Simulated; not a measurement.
# Sc3B2Sb: what a guessed cell relaxes into, part 2 of 4

The task: take a trial cell of Sc3B2Sb to zero force and stress.

DFT PBE, scalar-relativistic, plane waves, PAW. Earlier steps stand in the parts before.

## 3. Rough relaxation on the coarse mesh

input.yaml

```yaml
crystal:
  lattice:
    - [2.65900511, 1.53517732, 4.06852421]
    - [-2.65900511, 1.53517732, 4.06852421]
    - [0.0, -3.07035464, 4.06852421]
  atoms:
    - { symbol: Sc, position: [0.5, 0.0, 0.0] }
    - { symbol: Sc, position: [0.0, 0.5, 0.0] }
    - { symbol: Sc, position: [0.0, 0.0, 0.5] }
    - { symbol: B, position: [0.37256867, 0.37256867, 0.37256867] }
    - { symbol: B, position: [0.62743133, 0.62743133, 0.62743133] }
    - { symbol: Sb, position: [0.0, 0.0, 0.0] }
basis:
  ecutwfc: 420
kpoints:
  mp_grid: { grid: [6, 6, 6] }
hamiltonian:
  xc: pbe
scf:
  occupations: { method: gaussian, width: 0.1 }
  lower_state_search: "off"
output:
  forces: true
  stress: true
  eigenvalues: true
relax:
  adjacent_minimum: "off"
  f_tol: 0.04
  max_steps: 70
  cell: { stress_tol: 0.4 }
```

Command:

```bash
$ dft run input.yaml --threads 1 --pin off --max-ram 2560MiB --backend cpu --events-out ev --progress --plain --runs-dir out
```

Standard output:

```text
Warning: RAYON_NUM_THREADS=1 ignored (pool sized by the plan → 1); use --threads N
Engine: dft, x86_64-unknown-linux-gnu
Pseudopotentials: kind: paw
Pseudopotential: Sc, paw, valence charge 11, recommended cutoff 420 eV (normal), Sc.paw
Pseudopotential: B, paw, valence charge 3, recommended cutoff 420 eV (normal), B.paw
Pseudopotential: Sb, paw, valence charge 15, recommended cutoff 420 eV (normal), Sb.paw
Functional definition: PBE
  parameter kappa = 0.804
  parameter beta = 0.06672455060314922
  exchange = pbe_x(kappa = kappa, mu = beta*pi^2/3)
  correlation = pbe_c(beta = beta)
Crystal: 6 atoms, lattice volume = 99.647 Å³
Basis set: ecut = 420 eV, 1963 PW (Γ), exchange–correlation on 72×72×72 points (8 copies of the dense FFT grid, shifted against one another)
Bands: 33, of which v1, the nominal top of the filled ones, is band 27 counted from 1 (26 counted from 0)
Symmetry: 12 space group operations
Space group: R-3m (ITA 166), of the structure as read, at distance tolerance 4.6e-5 Å
k-points: 32 of 216
Non-local potential: Sc, projectors of the file, l = 0: 3, l = 1: 2, l = 2: 3, l = 3: 1
Non-local potential: B, projectors of the file, l = 0: 2, l = 1: 2, l = 2: 1
Non-local potential: Sb, projectors of the file, l = 0: 2, l = 1: 2, l = 2: 2, l = 3: 2
PAW form: soft (Blöchl's): semilocal exchange-correlation on the pseudo side does not see the compensation charge
PAW one-centre angular grid: Sc, 590 points (default); XC on 64 Gauss nodes
PAW one-centre angular grid: B, 110 points (default); XC on 64 Gauss nodes
PAW one-centre angular grid: Sb, 590 points (default); XC on 64 Gauss nodes
Initial density: superposition of atomic densities (neutral atoms: chi_scale 0, normalization atom), corrected by the library's trained network
Initial wavefunctions: pseudopotential atomic-orbital guess
Functional: x = pbe(κ = 0.804, μ = 0.2195149727645171), c = pbe(β = 0.06672455060314922)
SCF iter   1: F=—  HF=-13195.634596 eV  |F-HF|=—  |Δ(HF+E_count)|=         —  Δρ=8.83e-3  dr2=1.65e-1  ethr=1.77e-3  ⟨swp⟩=5.4  Hψ=4497  notcnv=0
preconditioner: auto → Kerker (q_TF=auto, 2.463 Å⁻¹)  [metal: Δε(μ)=0.045 eV  Ē_g=4.786 eV  σ=0.100 eV  W_gap=0.24  n_scr=20 (ndim 8)  ℏωp=16.6 eV  f_vac=0.000  D(μ)=5.73/eV (n_scr^D=58)]
SCF iter   2: F=—  HF=-13195.614822 eV  |F-HF|=—  |Δ(HF+E_count)|=   1.98e-2  Δρ=3.85e-3  dr2=3.23e-2  ethr=3.06e-4  ⟨swp⟩=1.2  Hψ=1317  notcnv=0
SCF iter   3: F=—  HF=-13195.610382 eV  |F-HF|=—  |Δ(HF+E_count)|=   4.44e-3  Δρ=8.17e-4  dr2=8.74e-4  ethr=5.99e-5  ⟨swp⟩=2.0  Hψ=1198  notcnv=0
SCF iter   4: F=—  HF=-13195.610253 eV  |F-HF|=—  |Δ(HF+E_count)|=   1.29e-4  Δρ=1.60e-4  dr2=5.10e-5  ethr=1.62e-6  ⟨swp⟩=2.0  Hψ=1331  notcnv=0
SCF iter   5: F=—  HF=-13195.610239 eV  |F-HF|=—  |Δ(HF+E_count)|=   1.44e-5  Δρ=4.11e-5  dr2=2.01e-6  ethr=9.45e-8  ⟨swp⟩=2.1  Hψ=1320  notcnv=0  defer=1
SCF iter   6: F=—  HF=-13195.610239 eV  |F-HF|=—  |Δ(HF+E_count)|=   2.60e-8  Δρ=1.12e-5  dr2=1.82e-7  ethr=3.72e-9  ⟨swp⟩=2.2  Hψ=1549  notcnv=0  defer=1
SCF iter   7: F=-13195.610239 eV  HF=-13195.610239 eV  |F-HF|=5.23e-9  |Δ(HF+E_count)|=   2.71e-8  Δρ=3.05e-6  dr2=1.07e-8  ethr=1.85e-10  ⟨swp⟩=7.3  Hψ=3909  notcnv=0
SCF 1 converged in 7 iterations: F = -13195.610239 eV  dr2 = 1.07e-8
relax step   1: F+E_penalty+E_count = -13195.61023858 eV  Δ(F+E_penalty+E_count) = +0.000e0 eV  max|allowed force component| = 9.375e-2 eV/Å  Δτ_max = 0.0000 Å  P = +20.031 GPa  Ω = 99.647 Å³  (7 SCF iters, dr2 threshold 1.00e-7 eV, accepted)
Crystal: 6 atoms, lattice volume = 114.159 Å³
Basis set: ecut = 420 eV, 2235 PW (Γ), exchange–correlation on 72×72×72 points (8 copies of the dense FFT grid, shifted against one another)
Initial density: handed on by an earlier stage of this run
Initial wavefunctions: those handed on with the density
SCF iter   1: F=—  HF=-13196.990924 eV  |F-HF|=—  |Δ(HF+E_count)|=         —  Δρ=2.18e-2  dr2=1.68e0  ethr=3.10e-3  ⟨swp⟩=10.0  Hψ=5180  notcnv=0
preconditioner: auto → Kerker (q_TF=auto, 2.408 Å⁻¹)  [metal: Δε(μ)=0.015 eV  Ē_g=4.646 eV  σ=0.100 eV  W_gap=0.09  n_scr=26 (ndim 8)  ℏωp=15.5 eV  f_vac=0.000  D(μ)=6.23/eV (n_scr^D=58)]
SCF iter   2: F=—  HF=-13196.774160 eV  |F-HF|=—  |Δ(HF+E_count)|=   2.17e-1  Δρ=7.14e-3  dr2=7.47e-2  ethr=3.10e-3  ⟨swp⟩=2.4  Hψ=1560  notcnv=0  defer=12
SCF iter   3: F=—  HF=-13196.757164 eV  |F-HF|=—  |Δ(HF+E_count)|=   1.70e-2  Δρ=3.92e-3  dr2=2.83e-2  ethr=1.38e-4  ⟨swp⟩=2.0  Hψ=1394  notcnv=0  defer=12
SCF iter   4: F=—  HF=-13196.749450 eV  |F-HF|=—  |Δ(HF+E_count)|=   7.71e-3  Δρ=1.74e-3  dr2=5.05e-3  ethr=5.23e-5  ⟨swp⟩=2.0  Hψ=1234  notcnv=0  defer=12
SCF iter   5: F=—  HF=-13196.747760 eV  |F-HF|=—  |Δ(HF+E_count)|=   1.69e-3  Δρ=3.64e-4  dr2=2.39e-4  ethr=9.34e-6  ⟨swp⟩=2.0  Hψ=1372  notcnv=0  defer=12
SCF iter   6: F=—  HF=-13196.747692 eV  |F-HF|=—  |Δ(HF+E_count)|=   6.83e-5  Δρ=4.85e-5  dr2=5.05e-6  ethr=4.42e-7  ⟨swp⟩=2.0  Hψ=1511  notcnv=0  defer=12
SCF iter   7: F=-13196.747691 eV  HF=-13196.747691 eV  |F-HF|=1.04e-7  |Δ(HF+E_count)|=   5.24e-7  Δρ=1.19e-5  dr2=2.59e-7  ethr=1.11e-9  ⟨swp⟩=9.2  Hψ=5292  notcnv=0
SCF 2 converged in 7 iterations: F = -13196.747691 eV  dr2 = 2.59e-7
relax step   2: F+E_penalty+E_count = -13196.74769135 eV  Δ(F+E_penalty+E_count) = -1.137e0 eV  max|allowed force component| = 9.320e-2 eV/Å  Δτ_max = 0.0084 Å  P = +6.214 GPa  Ω = 114.159 Å³  energy of the carried Pulay correction = -5.631e-3 eV  (7 SCF iters, dr2 threshold 6.00e-7 eV, accepted)
Crystal: 6 atoms, lattice volume = 123.241 Å³
Basis set: ecut = 420 eV, 2383 PW (Γ), exchange–correlation on 72×72×72 points (8 copies of the dense FFT grid, shifted against one another)
iter 1 solved again at ethr=1.40e-3 eV; its pass at ethr=3.10e-3 eV (dr2=7.56e-1 eV) is discarded
SCF iter   1: F=—  HF=-13197.372434 eV  |F-HF|=—  |Δ(HF+E_count)|=         —  Δρ=1.46e-2  dr2=7.59e-1  ethr=1.40e-3  ⟨swp⟩=1.0  Hψ=6707  notcnv=0
preconditioner: auto → Kerker (q_TF=auto, 2.378 Å⁻¹)  [metal: Δε(μ)=0.018 eV  Ē_g=4.479 eV  σ=0.100 eV  W_gap=0.10  n_scr=26 (ndim 8)  ℏωp=15.0 eV  f_vac=0.000  D(μ)=5.07/eV (n_scr^D=50)]
SCF iter   2: F=—  HF=-13197.262372 eV  |F-HF|=—  |Δ(HF+E_count)|=   1.10e-1  Δρ=5.47e-3  dr2=6.44e-2  ethr=1.40e-3  ⟨swp⟩=2.6  Hψ=1433  notcnv=0
SCF iter   3: F=—  HF=-13197.248697 eV  |F-HF|=—  |Δ(HF+E_count)|=   1.37e-2  Δρ=3.01e-3  dr2=2.04e-2  ethr=1.19e-4  ⟨swp⟩=1.6  Hψ=1195  notcnv=0
SCF iter   4: F=—  HF=-13197.242831 eV  |F-HF|=—  |Δ(HF+E_count)|=   5.87e-3  Δρ=4.58e-4  dr2=2.99e-4  ethr=3.78e-5  ⟨swp⟩=2.0  Hψ=1396  notcnv=0
SCF iter   5: F=—  HF=-13197.242834 eV  |F-HF|=—  |Δ(HF+E_count)|=   3.28e-6  Δρ=1.20e-4  dr2=2.99e-5  ethr=5.54e-7  ⟨swp⟩=2.3  Hψ=1602  notcnv=0
SCF iter   6: F=—  HF=-13197.242833 eV  |F-HF|=—  |Δ(HF+E_count)|=   1.61e-6  Δρ=2.40e-5  dr2=8.16e-7  ethr=5.54e-8  ⟨swp⟩=2.0  Hψ=1370  notcnv=0
SCF iter   7: F=-13197.242833 eV  HF=-13197.242833 eV  |F-HF|=6.63e-8  |Δ(HF+E_count)|=  2.66e-10  Δρ=8.47e-6  dr2=1.11e-7  ethr=1.11e-9  ⟨swp⟩=7.2  Hψ=4350  notcnv=0
SCF 3 converged in 7 iterations: F = -13197.242833 eV  dr2 = 1.11e-7
relax step   3: F+E_penalty+E_count = -13197.24283272 eV  Δ(F+E_penalty+E_count) = -4.951e-1 eV  max|allowed force component| = 4.304e-1 eV/Å  Δτ_max = 0.0438 Å  P = +1.490 GPa  Ω = 123.241 Å³  energy of the carried Pulay correction = -8.786e-3 eV  (7 SCF iters, dr2 threshold 6.00e-7 eV, accepted)
[... from here on, the SCF cycles and remarks between the steps are left out ...]
relax step   4: F+E_penalty+E_count = -13197.87496725 eV  Δ(F+E_penalty+E_count) = -6.321e-1 eV  max|allowed force component| = 1.116e0 eV/Å  Δτ_max = 0.1443 Å  P = -1.349 GPa  Ω = 129.063 Å³  energy of the carried Pulay correction = -1.068e-2 eV  (6 SCF iters, dr2 threshold 6.00e-7 eV, accepted)
relax step   5: F+E_penalty+E_count = -13198.72307945 eV  Δ(F+E_penalty+E_count) = -8.481e-1 eV  max|allowed force component| = 2.121e0 eV/Å  Δτ_max = 0.1950 Å  P = -2.562 GPa  Ω = 130.774 Å³  energy of the carried Pulay correction = -1.122e-2 eV  (7 SCF iters, dr2 threshold 6.00e-7 eV, accepted)
relax step   6: F+E_penalty+E_count = -13199.64158399 eV  Δ(F+E_penalty+E_count) = -9.185e-1 eV  max|allowed force component| = 1.969e0 eV/Å  Δτ_max = 0.1901 Å  P = -1.265 GPa  Ω = 130.024 Å³  energy of the carried Pulay correction = -1.098e-2 eV  (7 SCF iters, dr2 threshold 6.00e-7 eV, accepted)
relax step   7: F+E_penalty+E_count = -13199.43748369 eV  Δ(F+E_penalty+E_count) = +2.041e-1 eV  max|allowed force component| = 5.310e0 eV/Å  Δτ_max = 0.1941 Å  P = +4.453 GPa  Ω = 129.132 Å³  energy of the carried Pulay correction = -1.070e-2 eV  (8 SCF iters, dr2 threshold 6.00e-7 eV, rejected (line search))
relax step   8: F+E_penalty+E_count = -13199.80741358 eV  Δ(F+E_penalty+E_count) = -1.658e-1 eV  max|allowed force component| = 1.194e0 eV/Å  Δτ_max = 0.0529 Å  P = -0.763 GPa  Ω = 130.565 Å³  energy of the carried Pulay correction = -1.115e-2 eV  (9 SCF iters, accepted)
relax step   9: F+E_penalty+E_count = -13199.88046673 eV  Δ(F+E_penalty+E_count) = -7.305e-2 eV  max|allowed force component| = 2.305e-2 eV/Å  Δτ_max = 0.0683 Å  P = +0.137 GPa  Ω = 130.954 Å³  energy of the carried Pulay correction = -1.127e-2 eV  (6 SCF iters, dr2 threshold 6.00e-7 eV, accepted)
relax step  10: F+E_penalty+E_count = -13199.88507098 eV  Δ(F+E_penalty+E_count) = -4.604e-3 eV  max|allowed force component| = 1.514e-2 eV/Å  Δτ_max = 0.0096 Å  P = +0.087 GPa  Ω = 131.153 Å³  energy of the carried Pulay correction = -1.133e-2 eV  (6 SCF iters, dr2 threshold 6.00e-7 eV, accepted)
relax step  11: F+E_penalty+E_count = -13199.88918932 eV  Δ(F+E_penalty+E_count) = -4.118e-3 eV  max|allowed force component| = 3.738e-2 eV/Å  Δτ_max = 0.0221 Å  P = +0.109 GPa  Ω = 131.355 Å³  energy of the carried Pulay correction = -1.140e-2 eV  (7 SCF iters, accepted)
relax step  12: F+E_penalty+E_count = -13199.94893378 eV  Δ(F+E_penalty+E_count) = -5.974e-2 eV  max|allowed force component| = 2.558e-2 eV/Å  Δτ_max = 0.0000 Å  P = +0.756 GPa  Ω = 131.355 Å³  stress off target by 1.02e0 GPa  SCF on the basis re-selected at this cell (its energy is not comparable with the rows above)  (6 SCF iters)
relax step  13: F+E_penalty+E_count = -13199.94571388 eV  Δ(F+E_penalty+E_count) = +3.220e-3 eV  max|allowed force component| = 5.808e-2 eV/Å  Δτ_max = 0.0149 Å  P = -1.632 GPa  Ω = 137.758 Å³  energy of the carried Pulay correction = -2.140e-3 eV  (6 SCF iters, dr2 threshold 6.00e-7 eV, rejected (line search))
relax step  14: F+E_penalty+E_count = -13199.96625019 eV  Δ(F+E_penalty+E_count) = -1.732e-2 eV  max|allowed force component| = 2.914e-3 eV/Å  Δτ_max = 0.0186 Å  P = +0.151 GPa  Ω = 132.948 Å³  energy of the carried Pulay correction = -4.205e-4 eV  (8 SCF iters, accepted)
relax step  15: F+E_penalty+E_count = -13199.97693463 eV  Δ(F+E_penalty+E_count) = -1.068e-2 eV  max|allowed force component| = 7.247e-2 eV/Å  Δτ_max = 0.0232 Å  P = +0.170 GPa  Ω = 133.323 Å³  energy of the carried Pulay correction = -4.240e-4 eV  (8 SCF iters, accepted)
relax step  16: F+E_penalty+E_count = -13199.98728459 eV  Δ(F+E_penalty+E_count) = -1.035e-2 eV  max|allowed force component| = 9.086e-2 eV/Å  Δτ_max = 0.0399 Å  P = +0.253 GPa  Ω = 133.766 Å³  energy of the carried Pulay correction = -3.907e-4 eV  (6 SCF iters, dr2 threshold 3.28e-7 eV, accepted)
relax step  17: F+E_penalty+E_count = -13199.98986955 eV  Δ(F+E_penalty+E_count) = -2.585e-3 eV  max|allowed force component| = 8.672e-2 eV/Å  Δτ_max = 0.0209 Å  P = -0.145 GPa  Ω = 134.737 Å³  energy of the carried Pulay correction = -6.567e-4 eV  (6 SCF iters, dr2 threshold 5.16e-7 eV, accepted)
relax step  18: F+E_penalty+E_count = -13199.99089275 eV  Δ(F+E_penalty+E_count) = -1.023e-3 eV  max|allowed force component| = 3.516e-2 eV/Å  Δτ_max = 0.0350 Å  P = +0.333 GPa  Ω = 134.832 Å³  energy of the carried Pulay correction = -5.220e-4 eV  (6 SCF iters, dr2 threshold 4.70e-7 eV, accepted)
relax step  19: F+E_penalty+E_count = -13199.99102455 eV  Δ(F+E_penalty+E_count) = -1.318e-4 eV  max|allowed force component| = 2.467e-2 eV/Å  Δτ_max = 0.0046 Å  P = -0.227 GPa  Ω = 135.906 Å³  energy of the carried Pulay correction = -9.300e-4 eV  (6 SCF iters, dr2 threshold 5.41e-7 eV, accepted)
iter 1 solved again at ethr=4.26e-7 eV; its pass at ethr=3.10e-3 eV (dr2=2.30e-4 eV) is discarded
SCF iter   1: F=—  HF=-13199.997039 eV  |F-HF|=—  |Δ(HF+E_count)|=         —  Δρ=1.92e-4  dr2=9.54e-6  ethr=4.26e-7  ⟨swp⟩=3.8  Hψ=7438  notcnv=0
preconditioner: auto → Kerker (q_TF=auto, 2.339 Å⁻¹)  [metal: Δε(μ)=0.011 eV  Ē_g=4.609 eV  σ=0.100 eV  W_gap=0.06  n_scr=26 (ndim 8)  ℏωp=14.2 eV  f_vac=0.000  D(μ)=5.28/eV (n_scr^D=50)]
SCF iter   2: F=—  HF=-13199.996902 eV  |F-HF|=—  |Δ(HF+E_count)|=   1.38e-4  Δρ=1.02e-4  dr2=1.80e-6  ethr=1.77e-8  ⟨swp⟩=2.0  Hψ=1349  notcnv=0
SCF iter   3: F=—  HF=-13199.996920 eV  |F-HF|=—  |Δ(HF+E_count)|=   1.85e-5  Δρ=1.40e-5  dr2=5.47e-8  ethr=3.33e-9  ⟨swp⟩=2.0  Hψ=1389  notcnv=0
iter 4 did not close the SCF: its close was put off for the readings that it lacked (scf_convergence_deferred on its scf_iter line)
SCF iter   4: F=-13199.996920 eV  HF=-13199.996920 eV  |F-HF|=4.18e-10  |Δ(HF+E_count)|=   3.39e-7  Δρ=1.36e-6  dr2=2.16e-9  ethr=1.01e-10  ⟨swp⟩=2.0  Hψ=1391  notcnv=0
iter 5 did not close the SCF: its close was put off for the readings that it lacked (scf_convergence_deferred on its scf_iter line)
SCF iter   5: F=-13199.996920 eV  HF=-13199.996920 eV  |F-HF|=1.46e-11  |Δ(HF+E_count)|=  4.22e-10  Δρ=2.93e-7  dr2=1.13e-10  ethr=4.00e-12  ⟨swp⟩=2.1  Hψ=1394  notcnv=0
SCF iter   6: F=-13199.996920 eV  HF=-13199.996920 eV  |F-HF|=1.82e-12  |Δ(HF+E_count)|=  4.37e-11  Δρ=6.05e-8  dr2=4.69e-12  ethr=1.00e-12  ⟨swp⟩=3.6  Hψ=3145  notcnv=0
SCF 20 converged in 6 iterations: F = -13199.996920 eV  dr2 = 4.69e-12
relax step  20: F+E_penalty+E_count = -13199.99692040 eV  Δ(F+E_penalty+E_count) = -5.896e-3 eV  max|allowed force component| = 2.754e-2 eV/Å  Δτ_max = 0.0000 Å  P = -0.196 GPa  Ω = 135.906 Å³  stress off target by 3.01e-1 GPa  SCF on the basis re-selected at this cell (its energy is not comparable with the rows above)  (6 SCF iters)
basis re-selected at this cell: Δ(F+E_penalty+E_count) = -5.896e-3 eV, ΔP = +0.031 GPa vs the last step (what re-selecting the basis moved, of the pressure what is left beyond the Pulay correction that the steps carried, after the strain that the cell walked since its last selection, with what the two solves' SCF thresholds leave and, on support functions, any second-order correction that the steps lacked; it is no measure of the basis error at this ecutwfc). This SCF's stress stands 3.01e-1 GPa from its target on what of the cell is left free (relax.cell.stress_tol is 4.00e-1 GPa) and its largest allowed force component is 2.75e-2 eV/Å (relax.f_tol is 4.00e-2 eV/Å): within both
SCF converged after 6 iterations
Free energy (F): -13199.996920 eV
Harris-Foulkes:  -13199.996920 eV  (|F-HF|=1.82e-12)
Internal energy: -13199.970529 eV  (E = F + TS)
E sigma→0 (E₀):  -13199.983725 eV
Entropy (-TS):   -0.026391 eV (-4.399 meV/atom)
Fermi energy:    7.988010 eV
--- Per-component energies (eV) ---
  E_band       = -753.305468
  E_kinetic    = 1074.494821
  E_local      = -5259.317314  (includes V_loc(G=0)·N_el)
  E_nonlocal   = 640.189676
  E_hartree    = 2098.901833
  E_xc         = -510.820434
  E_vxc        = -553.682852  (∫ρ·V_xc dr)
  E_paw        = -7601.607669  (= ΣΔE_a)
  E_vpaw       = -852.793496  (= ΣTr[D̂ρ^β])
  E_aug_tail   = 0.000024  (compensation charges beyond the density's cutoff)
  E_ewald      = -3641.811467
  E_smearing   = -0.026391  (= −TS)
  E_closure    = 0.000000  (closes the sum)
  Σ components = -13199.996920   (vs F -13199.996920, Δ=0.00e0)
--- Forces (eV/Å), atoms counted from 1 ---
  atom   1  Sc    -0.00000000    -0.00000000     0.00000000
  atom   2  Sc    -0.00000000     0.00000000     0.00000000
  atom   3  Sc     0.00000000     0.00000000    -0.00000000
  atom   4  B      0.00000000     0.00000000     0.02754015
  atom   5  B      0.00000000     0.00000000    -0.02754015
  atom   6  Sb     0.00000000     0.00000000    -0.00000000
  max |Σ_I F_I| component: 3.70e-17 eV/Å
--- Stress (GPa, compression-positive) ---
       -0.142978      -0.000000      -0.000000
       -0.000000      -0.142978       0.000000
       -0.000000       0.000000      -0.301036
  P = ⅓ Tr σ = -0.1957 GPa (-1.957 kbar)
--- Band table (eV; the first three rows and the last of 32) ---
  k-point 0: bands = ["-42.2415", "-42.2175", "-42.2175", "-21.0000", "-21.0000", "-20.9911", "-20.9586", "-20.9586", "-20.9148", "-20.9001", "-20.9001", "-20.8903", "-20.8903", "-20.8743", "-20.8603", "-20.7529", "-20.7529", "-2.9071", "0.1230", "5.0219", "5.3453", "5.3453", "5.6829", "6.4687", "7.1357", "7.1603", "7.1603", "7.4256", "7.4256", "8.0169", "8.0169", "8.9576", "9.3604"]
  k-point 1: bands = ["-42.2400", "-42.2187", "-42.2175", "-21.2128", "-21.0049", "-20.9762", "-20.9714", "-20.9493", "-20.9101", "-20.9091", "-20.9033", "-20.8822", "-20.8702", "-20.8393", "-20.7935", "-20.7540", "-20.6632", "-2.8048", "0.1276", "4.7176", "5.1583", "5.3240", "5.4708", "6.2884", "6.9371", "7.0006", "7.3716", "7.4496", "7.6907", "8.0092", "8.4425", "9.1771", "9.3777"]
  k-point 2: bands = ["-42.2362", "-42.2219", "-42.2175", "-21.3883", "-21.0207", "-20.9862", "-20.9826", "-20.9639", "-20.9136", "-20.9063", "-20.9041", "-20.8807", "-20.8632", "-20.8061", "-20.7630", "-20.7575", "-20.4940", "-2.5755", "0.1144", "4.1358", "4.7178", "5.2873", "5.3404", "6.1410", "6.5683", "6.6774", "7.3542", "7.8339", "8.2508", "8.5870", "8.9812", "9.3010", "9.3953"]
  k-point 31: bands = ["-42.2373", "-42.2179", "-42.2179", "-21.5284", "-21.5284", "-21.1988", "-21.0718", "-21.0718", "-20.9581", "-20.8530", "-20.7991", "-20.7991", "-20.7561", "-20.7561", "-20.7048", "-20.2755", "-20.2755", "-1.5300", "0.2916", "2.9796", "3.7067", "3.7067", "4.3595", "5.9852", "5.9852", "6.4834", "8.2037", "8.2037", "8.5226", "9.0168", "9.0168", "9.3380", "9.5843"]
--- Relaxed structure (18 steps of the walk, 16 accepted, 2 SCFs on fresh bases) ---
  F+E_penalty+E_count = -13199.99692040 eV   max|allowed force component| = 2.754e-2 eV/Å   (the final SCF, on the basis selected at the relaxed cell)
  cell:  # Å, volume = 135.9062 Å³
    - [3.358740027864615, 1.9391694592256068, 3.4777287902517595]
    - [-3.358740027864615, 1.9391694592256068, 3.4777287902517595]
    - [1.7758529371701672e-17, -3.8783389184512136, 3.4777287902517595]
  atoms:
    - { symbol: Sc, position: [0.5, -2.7755575615628914e-17, 0.0] }
    - { symbol: Sc, position: [-2.7755575615628914e-17, 0.5, 0.0] }
    - { symbol: Sc, position: [0.0, 0.0, 0.5] }
    - { symbol: B, position: [0.4218552233923413, 0.4218552233923413, 0.4218552233923413] }
    - { symbol: B, position: [0.5781447766076585, 0.5781447766076585, 0.5781447766076585] }
    - { symbol: Sb, position: [-8.290655902255166e-19, -8.290655902255178e-19, -8.290655902255177e-19] }
```

Run time: 5.2 min. Hardware: 1 thread of Intel Xeon at 2.50GHz (Skylake/Cascade Lake), shared host; peak memory 0.5 GiB.

Relaxation path:

| step | energy from step 1 (eV/cell) | largest force component (eV/Å) | pressure (GPa) | volume (Å³) |
| --- | --- | --- | --- | --- |
| 1 | 0.0000 | 0.0938 | 20.03 | 99.65 |
| 2 | -1.1375 | 0.0932 | 6.21 | 114.16 |
| 3 | -1.6326 | 0.4304 | 1.49 | 123.24 |
| 4 | -2.2647 | 1.1160 | -1.35 | 129.06 |
| 5 | -3.1128 | 2.1214 | -2.56 | 130.77 |
| 6 | -4.0313 | 1.9691 | -1.26 | 130.02 |
| 7 | -3.8272 | 5.3096 | 4.45 | 129.13 |
| 8 | -4.1972 | 1.1944 | -0.76 | 130.56 |
| 9 | -4.2702 | 0.0231 | 0.14 | 130.95 |
| 10 | -4.2748 | 0.0151 | 0.09 | 131.15 |
| 11 | -4.2789 | 0.0374 | 0.11 | 131.35 |
| 12 | -4.3387 | 0.0256 | 0.76 | 131.35 |
| 13 | -4.3355 | 0.0581 | -1.63 | 137.76 |
| 14 | -4.3560 | 0.0029 | 0.15 | 132.95 |
| 15 | -4.3667 | 0.0725 | 0.17 | 133.32 |
| 16 | -4.3770 | 0.0909 | 0.25 | 133.77 |
| 17 | -4.3796 | 0.0867 | -0.14 | 134.74 |
| 18 | -4.3807 | 0.0352 | 0.33 | 134.83 |
| 19 | -4.3808 | 0.0247 | -0.23 | 135.91 |
| 20 | -4.3867 | 0.0275 | -0.20 | 135.91 |

Step 1 is the start. Steps 12, 20 each repeat the geometry before them on a plane-wave basis chosen anew, so the energy can jump there without any move. Steps 7, 13 were tried and not accepted.

Lengths and angles in the start's conventional setting:

|  | before | after | change |
| --- | --- | --- | --- |
| a (Å) | 5.318 | 6.717 | +26.3 % |
| b (Å) | 5.318 | 6.717 | +26.3 % |
| c (Å) | 12.206 | 10.433 | -14.5 % |
| volume (Å³/atom) | 16.61 | 22.65 | +36.4 % |
| shortest distance (Å) | 2.549 | 1.631 | -36.0 % |
| space group (0.01 Å) | R-3m | R-3m | same |

The run keeps the 12 symmetry operations of the start, so it could not have lowered the symmetry.

[end of part 2 of 4]
